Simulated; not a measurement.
# LaZn3P3: vibrations at Γ and dielectric response, part 2 of 3

Plane waves. The steps go on from the part before.

**3. Dielectric tensor and Born charges, r2SCAN**

This run takes the cell relaxed with r2SCAN (a = 4.048 Å, c = 20.193 Å).

Input file input.yaml:

```yaml
crystal:
  lattice:
    - [4.0479508193, 0.0, 0.0]
    - [-2.0239754096, 3.5056282428, 0.0]
    - [0.0, 0.0, 20.1934672844]
  atoms:
    - { symbol: La, position: [0.0, 0.0, 0.5] }
    - { symbol: La, position: [0.0, 0.0, 0.0] }
    - { symbol: Zn, position: [0.6666666667, 0.3333333333, 0.25] }
    - { symbol: Zn, position: [0.3333333333, 0.6666666667, 0.75] }
    - { symbol: Zn, position: [0.6666666667, 0.3333333333, 0.6314104939] }
    - { symbol: Zn, position: [0.3333333333, 0.6666666667, 0.3685895061] }
    - { symbol: Zn, position: [0.3333333333, 0.6666666667, 0.1314104939] }
    - { symbol: Zn, position: [0.6666666667, 0.3333333333, 0.8685895061] }
    - { symbol: P, position: [0.6666666667, 0.3333333333, 0.0900641041] }
    - { symbol: P, position: [0.3333333333, 0.6666666667, 0.9099358959] }
    - { symbol: P, position: [0.3333333333, 0.6666666667, 0.5900641041] }
    - { symbol: P, position: [0.6666666667, 0.3333333333, 0.4099358959] }
    - { symbol: P, position: [0.6666666667, 0.3333333333, 0.75] }
    - { symbol: P, position: [0.3333333333, 0.6666666667, 0.25] }
kpoints:
  mp_grid: { grid: [6, 6, 2] }
hamiltonian:
  xc: r2scan
scf:
  occupations: { method: fixed }
dielectric: {}
```

On the command line:

```bash
> dft run input.yaml --threads 8 --pin off --max-ram 20275MiB --backend cpu --events-out ev --progress --plain --runs-dir out
```

Standard output:

```text
Warning: RAYON_NUM_THREADS=8 ignored (pool sized by the plan → 8); use --threads N
Engine: dft, aarch64-unknown-linux-gnu
Pseudopotentials: kind: paw
Pseudopotential: La, paw, valence charge 11, recommended cutoff 500 eV (meta_gga), La.paw
Pseudopotential: Zn, paw, valence charge 12, recommended cutoff 500 eV (meta_gga), Zn.paw
Pseudopotential: P, paw, valence charge 5, recommended cutoff 500 eV (meta_gga), P.paw
Functional definition: r2SCAN
  parameter k0 = 0.174
  parameter k1 = 0.065
  parameter a1 = 4.9479
  exchange = r2scan_x(k0 = k0, k1 = k1, a1 = a1)
  correlation = r2scan_c
Crystal: 14 atoms, lattice volume = 286.558 Å³
Basis set: ecut = 500 eV, 7303 PW (Γ), exchange–correlation on 120×120×600 points (64 copies of the dense FFT grid, shifted against one another)
Bands: 76, of which v1, the nominal top of the filled ones, is band 62 counted from 1 (61 counted from 0)
Symmetry: 24 space group operations
k-points: 26 of 72 (irreducible under 2 space group operations, time reversal used)
Non-local potential: La, projectors of the file, l = 0: 3, l = 1: 2, l = 2: 2, l = 3: 3
Non-local potential: Zn, projectors of the file, l = 0: 2, l = 1: 2, l = 2: 3, l = 3: 1
Non-local potential: P, projectors of the file, l = 0: 2, l = 1: 2, l = 2: 2
PAW form: soft (Blöchl's): semilocal exchange-correlation on the pseudo side does not see the compensation charge
PAW frozen core: La, regenerated for the run's functional (the file was generated under x = pbe(κ = 0.804, μ = 0.2195149727645171), c = pbe(β = 0.06672455060314922))
PAW frozen core: Zn, regenerated for the run's functional (the file was generated under x = pbe(κ = 0.804, μ = 0.2195149727645171), c = pbe(β = 0.06672455060314922))
PAW frozen core: P, regenerated for the run's functional (the file was generated under x = pbe(κ = 0.804, μ = 0.2195149727645171), c = pbe(β = 0.06672455060314922))
PAW one-centre angular grid: La, 974 points (default); XC on 160 Gauss nodes
PAW one-centre angular grid: Zn, 590 points (default); XC on 261 of its mesh's 2673 points in the sphere
PAW one-centre angular grid: P, 302 points (default); XC on 160 Gauss nodes
Initial density: superposition of atomic densities (neutral atoms: chi_scale 0, normalization atom), corrected by the library's trained network
Initial wavefunctions: pseudopotential atomic-orbital guess
Functional: x = r2scan, c = r2scan; τ floored in thin density (d = 2e-4 eV/Å³)
SCF iter   1: F=—  HF=-37048.873487 eV  |F-HF|=—  |Δ(HF+E_count)|=         —  Δρ=1.48e-2  dr2=8.16e-1  dr2_τ=4.72e-2  ethr=1.77e-3  ⟨swp⟩=6.4  Hψ=7992  notcnv=0  defer=297
preconditioner: auto → Resta (q_TF=auto, 2.373 Å⁻¹)  ε∞=6.7  [insulator: Δε(μ)=0.596 eV  Ē_g=10.081 eV  n_scr=68 (ndim 8)  ℏωp=24.0 eV  f_vac=0.018  ε∞_Penn≈6.7]
SCF iter   2: F=—  HF=-37048.906220 eV  |F-HF|=—  |Δ(HF+E_count)|=   3.27e-2  Δρ=2.98e-3  dr2=5.99e-2  dr2_τ=2.96e-3  ethr=6.58e-4  ⟨swp⟩=3.5  Hψ=3819  notcnv=0  defer=310
SCF iter   3: F=—  HF=-37048.886701 eV  |F-HF|=—  |Δ(HF+E_count)|=   1.95e-2  Δρ=3.16e-3  dr2=3.01e-2  dr2_τ=3.69e-4  ethr=4.83e-5  ⟨swp⟩=3.3  Hψ=3313  notcnv=0  defer=312
SCF iter   4: F=—  HF=-37048.882596 eV  |F-HF|=—  |Δ(HF+E_count)|=   4.11e-3  Δρ=7.89e-4  dr2=2.54e-3  dr2_τ=5.00e-5  ethr=2.43e-5  ⟨swp⟩=3.9  Hψ=3750  notcnv=0  defer=312
SCF iter   5: F=—  HF=-37048.882816 eV  |F-HF|=—  |Δ(HF+E_count)|=   2.20e-4  Δρ=2.69e-4  dr2=4.31e-4  dr2_τ=3.71e-6  ethr=2.05e-6  ⟨swp⟩=2.7  Hψ=3750  notcnv=0  defer=312
SCF iter   6: F=—  HF=-37048.882915 eV  |F-HF|=—  |Δ(HF+E_count)|=   9.92e-5  Δρ=2.95e-4  dr2=2.19e-4  dr2_τ=3.00e-6  ethr=3.47e-7  ⟨swp⟩=2.1  Hψ=3334  notcnv=0  defer=312
SCF iter   7: F=—  HF=-37048.882815 eV  |F-HF|=—  |Δ(HF+E_count)|=   1.00e-4  Δρ=7.49e-5  dr2=3.10e-5  dr2_τ=5.77e-7  ethr=1.76e-7  ⟨swp⟩=2.0  Hψ=2999  notcnv=0  defer=312
SCF iter   8: F=—  HF=-37048.882809 eV  |F-HF|=—  |Δ(HF+E_count)|=   5.49e-6  Δρ=3.15e-5  dr2=3.77e-6  dr2_τ=4.68e-8  ethr=2.50e-8  ⟨swp⟩=2.5  Hψ=3535  notcnv=0  defer=310
SCF iter   9: F=—  HF=-37048.882930 eV  |F-HF|=—  |Δ(HF+E_count)|=   1.21e-4  Δρ=6.74e-6  dr2=2.31e-7  dr2_τ=5.35e-9  ethr=3.04e-9  ⟨swp⟩=2.0  Hψ=3373  notcnv=0  defer=309
SCF iter  10: F=—  HF=-37048.882930 eV  |F-HF|=—  |Δ(HF+E_count)|=   9.35e-8  Δρ=2.19e-6  dr2=1.41e-8  dr2_τ=3.49e-10  ethr=1.86e-10  ⟨swp⟩=2.0  Hψ=3208  notcnv=0  defer=309
SCF iter  11: F=—  HF=-37048.882930 eV  |F-HF|=—  |Δ(HF+E_count)|=   4.39e-9  Δρ=4.05e-7  dr2=6.51e-10  dr2_τ=3.98e-11  ethr=1.14e-11  ⟨swp⟩=2.5  Hψ=3265  notcnv=0  defer=309
SCF iter  12: F=—  HF=-37048.882930 eV  |F-HF|=—  |Δ(HF+E_count)|=  1.89e-10  Δρ=2.90e-7  dr2=1.56e-10  dr2_τ=4.39e-12  ethr=1.00e-12  ⟨swp⟩=16.7  Hψ=11900  notcnv=0
SCF iter  13: F=-37048.882930 eV  HF=-37048.882930 eV  |F-HF|=8.00e-11  |Δ(HF+E_count)|=  1.46e-11  Δρ=1.11e-7  dr2=3.07e-11  dr2_τ=6.49e-13  ethr=1.00e-12  ⟨swp⟩=3.7  Hψ=4966  notcnv=0
SCF 1 converged in 13 iterations: F = -37048.882930 eV  dr2 = 3.07e-11
DFPT response loops at Γ: preconditioner auto → Resta (q_TF=auto, 2.373 Å⁻¹)  ε∞=12.8 (no band partly filled); β = 1.00, the filter's whole step (`scf.mixing.beta` (0.50) is not read by the response loops at its default; to damp them type it under 1.00, their step now; it binds the ground state too); Broyden in place of MSR1
── the response to a field inside a basis, on 16×16×4 k-points: an SCF that follows is theirs, and a resumed run solves both again ──
Bands: 63, of which v1, the nominal top of the filled ones, is band 62 counted from 1 (61 counted from 0)
k-points: 144 of 1024 (irreducible under 8 space group operations)
Initial density: handed on by an earlier stage of this run
Initial wavefunctions: pseudopotential atomic-orbital guess (no wavefunctions were taken with the density)
Eigensolver: Dense (144 Hₖ)
SCF iter   1: F=—  HF=-37048.121906 eV  |F-HF|=—  |Δ(HF+E_count)|=         —  Δρ=5.74e-4  dr2=6.66e-4  dr2_τ=9.56e-5  ethr=1.00e-1
preconditioner: auto → Resta (q_TF=auto, 2.373 Å⁻¹)  ε∞=9.3  [insulator: Δε(μ)=0.408 eV  Ē_g=8.360 eV  n_scr=68 (ndim 8)  ℏωp=24.0 eV  f_vac=0.016  ε∞_Penn≈9.3]
SCF iter   2: F=—  HF=-37048.121781 eV  |F-HF|=—  |Δ(HF+E_count)|=   1.26e-4  Δρ=4.21e-4  dr2=3.69e-4  dr2_τ=8.98e-6  ethr=5.37e-7
SCF iter   3: F=—  HF=-37048.121788 eV  |F-HF|=—  |Δ(HF+E_count)|=   7.65e-6  Δρ=1.92e-4  dr2=9.53e-5  dr2_τ=2.65e-6  ethr=2.97e-7
SCF iter   4: F=—  HF=-37048.121802 eV  |F-HF|=—  |Δ(HF+E_count)|=   1.40e-5  Δρ=5.07e-5  dr2=7.55e-6  dr2_τ=9.57e-8  ethr=7.68e-8
Step cancelled. What follows is not a result of the run: it is the report of the run's own solve, on kpoints, which converged after 13 SCF iterations.
Free energy (F): -37048.882930 eV
Harris-Foulkes:  -37048.882930 eV  (|F-HF|=8.00e-11)
Internal energy: -37048.882930 eV  (E = F + TS)
E sigma→0 (E₀):  -37048.882930 eV
Fermi energy:    8.707766 eV
--- Per-component energies (eV) ---
  E_band       = 67.541565
  E_kinetic    = 1588.603611
  E_local      = -12481.826749  (includes V_loc(G=0)·N_el)
  E_nonlocal   = 4086.067358
  E_hartree    = 5239.614642
  E_xc         = -1362.567301
  E_vxc        = -1037.705693  (∫ρ·V_xc dr)
  E_paw        = -25420.879216  (= ΣΔE_a)
  E_vpaw       = -2617.979156  (= ΣTr[D̂ρ^β])
  E_aug_tail   = -0.000383  (compensation charges beyond the density's cutoff)
  E_vtau       = 51.152752  (kinetic-family band-sum trace: ∫τ·v_τ [+ j·A + Jᵃ·Aᵃ] dr)
  E_ewald      = -8696.391151
  E_core_change = -1.503741  (= ΣΔE_core)
  E_smearing   = -0.000000  (= −TS)
  E_closure    = -0.000000  (closes the sum)
  Σ components = -37048.882930   (vs F -37048.882930, Δ=0.00e0)
--- Band table (eV; the first three rows and the last of 26) ---
  k-point 0: bands = ["-25.0310", "-25.0310", "-8.7683", "-8.7679", "-8.1056", "-8.1056", "-8.1056", "-8.1056", "-3.4312", "-3.2269", "-2.9248", "-2.4420", "-2.1123", "-1.8172", "1.0329", "1.0707", "1.0707", "1.0729", "1.0823", "1.0823", "1.0831", "1.0831", "1.0963", "1.0963", "1.2278", "1.2278", "1.2363", "1.2363", "1.2615", "1.2833", "1.2833", "1.2918", "1.2918", "1.3861", "1.5966", "1.5966", "1.5986", "1.5986", "1.8926", "1.9026", "1.9026", "1.9030", "1.9030", "1.9608", "3.3258", "3.9840", "5.1503", "6.5306", "6.6974", "6.6974", "6.7355", "6.7355", "6.8589", "7.6117", "7.6117", "7.7739", "7.7739", "8.1680", "8.5173", "8.5173", "8.7078", "8.7078", "10.0548", "10.0898", "10.3919", "10.4509", "10.4898", "10.5908", "10.5908", "10.6515", "10.6515", "10.8929", "11.2088", "11.2088", "11.2270", "11.2270"]
  k-point 1: bands = ["-25.0310", "-25.0310", "-8.7681", "-8.7681", "-8.1056", "-8.1056", "-8.1056", "-8.1056", "-3.3559", "-3.3559", "-2.6937", "-2.6937", "-1.9275", "-1.9275", "1.0489", "1.0489", "1.0741", "1.0741", "1.0741", "1.0741", "1.0921", "1.0921", "1.0921", "1.0921", "1.2317", "1.2317", "1.2317", "1.2317", "1.2878", "1.2878", "1.2878", "1.2878", "1.3272", "1.3272", "1.5976", "1.5976", "1.5976", "1.5976", "1.9028", "1.9028", "1.9028", "1.9028", "1.9203", "1.9203", "3.6083", "3.6083", "5.7120", "5.7120", "6.7156", "6.7156", "6.7156", "6.7156", "7.6668", "7.6668", "7.6871", "7.6871", "7.6871", "7.6871", "8.6181", "8.6181", "8.6181", "8.6181", "10.0724", "10.0724", "10.4124", "10.4124", "10.6225", "10.6225", "10.6225", "10.6225", "10.8563", "10.8563", "11.2177", "11.2177", "11.2177", "11.2177"]
  k-point 2: bands = ["-25.0149", "-25.0149", "-8.6985", "-8.6982", "-8.3237", "-8.3237", "-8.1463", "-8.1463", "-3.1748", "-3.0423", "-2.6225", "-2.2272", "-2.0905", "-1.8244", "1.0389", "1.0589", "1.0804", "1.0850", "1.0966", "1.1051", "1.1099", "1.1124", "1.1231", "1.1280", "1.2042", "1.2252", "1.2509", "1.2582", "1.2753", "1.2813", "1.2850", "1.2937", "1.3404", "1.4144", "1.5906", "1.5915", "1.6346", "1.6361", "1.8539", "1.8647", "1.8988", "1.8992", "1.9548", "1.9964", "3.6812", "3.9488", "5.2558", "5.5052", "5.9339", "6.1749", "6.2022", "6.4616", "6.5649", "6.6443", "7.1174", "7.1262", "7.2255", "7.3448", "7.7838", "7.9629", "8.1261", "8.3324", "9.8981", "9.9273", "10.4082", "10.7331", "10.7477", "10.8218", "10.9208", "10.9382", "11.0590", "11.1648", "11.2208", "11.2384", "11.2896", "11.3025"]
  k-point 25: bands = ["-24.9661", "-24.9661", "-8.7990", "-8.7990", "-8.4760", "-8.4760", "-8.3780", "-8.3780", "-2.2985", "-2.2985", "-1.9645", "-1.9645", "-1.6305", "-1.6305", "1.0407", "1.0407", "1.1190", "1.1190", "1.1589", "1.1589", "1.1692", "1.1692", "1.2369", "1.2369", "1.2891", "1.2891", "1.3097", "1.3097", "1.3750", "1.3750", "1.5046", "1.5046", "1.5369", "1.5369", "1.6681", "1.6681", "1.7528", "1.7528", "1.7898", "1.7898", "1.8727", "1.8727", "2.2001", "2.2001", "3.2439", "3.2439", "3.6116", "3.6116", "4.1789", "4.1789", "5.3762", "5.3762", "5.6506", "5.6506", "6.0264", "6.0264", "6.5922", "6.5922", "6.7437", "6.7437", "7.3652", "7.3652", "9.8485", "9.8485", "10.6082", "10.6082", "10.9948", "10.9948", "11.1241", "11.1241", "11.1875", "11.1875", "11.3290", "11.3290", "11.4220", "11.4220"]
End of that report.
Error: SIGTERM received: cancelled by the caller after 4 completed SCF iterations
```

Wall time 2.4 min (8 threads of Arm Neoverse V2, shared host).

Time ran out before the end; no value is taken from it.

[end of part 2 of 3]
